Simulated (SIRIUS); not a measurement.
Set up this calculation in SIRIUS 7.10.0, as the native input.

| Item | Value |
| --- | --- |
| Task | single point |
| Functional | PBE |
| Potentials or basis | PseudoDojo 0.4.1 PBE standard (scalar relativistic) |
| Cutoff | 1102 eV |
| Density cutoff | 4408 eV |
| k mesh | 7 × 7 × 7 |
| Occupations | fermi-dirac, width 0.05 eV |
| Spin | no spin polarisation |
| Libxc names | ["XC_GGA_X_PBE", "XC_GGA_C_PBE"] |
| Energy tol | 1e-08 Ha |
| Density tol | 1e-06 |
| Mixer | anderson |
| Mixing beta | 0.7 |
| Max scf | 100 |
| Radial cutoff for the potentials' integrals | 6.5 bohr |

The system is SbPb.

```
CELL_PARAMETERS angstrom
0.00000 3.16124 3.16124
3.16124 0.00000 3.16124
3.16124 3.16124 0.00000
ATOMIC_POSITIONS crystal
Pb 0.98432 0.99981 0.00369
Sb 0.49275 0.50835 0.49365
```

The cell comes from a database or a generator and needn't be the stable form of this composition.

The cell isn't the ideal one: atoms moved at random, drawn with an rms of 0.05 Å.

The input as run:

sirius.json

```json
{
  "control": {
    "processing_unit": "cpu",
    "verbosity": 2,
    "num_bands_to_print": 23,
    "print_forces": true,
    "print_stress": true
  },
  "parameters": {
    "electronic_structure_method": "pseudopotential",
    "xc_functionals": ["XC_GGA_X_PBE", "XC_GGA_C_PBE"],
    "gk_cutoff": 9.0,
    "pw_cutoff": 18.0,
    "ngridk": [7, 7, 7],
    "shiftk": [0, 0, 0],
    "smearing": "fermi_dirac",
    "smearing_width": 0.0018374661,
    "num_bands": 23,
    "num_mag_dims": 0,
    "num_dft_iter": 100,
    "energy_tol": 1e-08,
    "density_tol": 1e-06
  },
  "iterative_solver": {
    "type": "davidson",
    "min_tolerance": 1e-09,
    "tolerance_scale": [0.1, 0.25]
  },
  "mixer": {
    "type": "anderson",
    "beta": 0.7,
    "max_history": 8
  },
  "settings": {
    "tol_ne": 1e-10,
    "pseudo_grid_cutoff": 6.5
  },
  "unit_cell": {
    "lattice_vectors": [
      [0.0, 5.973884069205, 5.973884069205],
      [5.973884069205, 0.0, 5.973884069205],
      [5.973884069205, 5.973884069205, 0.0]
    ],
    "atom_coordinate_units": "lattice",
    "atom_types": ["Pb", "Sb"],
    "atom_files": {
      "Pb": "Pb.json",
      "Sb": "Sb.json"
    },
    "atoms": {
      "Pb": [
        [-0.015675, -0.000192, 0.003693]
      ],
      "Sb": [
        [0.492755, 0.508351, 0.493651]
      ]
    }
  }
}
```

Potentials or basis: PseudoDojo 0.4.1 PBE standard (scalar relativistic).

Command:

```sh
$ upf_to_json Pb.upf
$ upf_to_json Sb.upf
$ OMP_NUM_THREADS=1 sirius.scf --input=sirius.json --output=out.json --task=0
```

It gave:

| Property | Result |
| --- | --- |
| Pressure | 1.4 GPa |
| Largest force | 0.134 eV/Å |
| Band gap on the k mesh | none (metal or under the smearing width) |

Run time: 8.8 min on 1 thread of Arm Neoverse V1, on a shared host, peak memory 1.9 GiB.
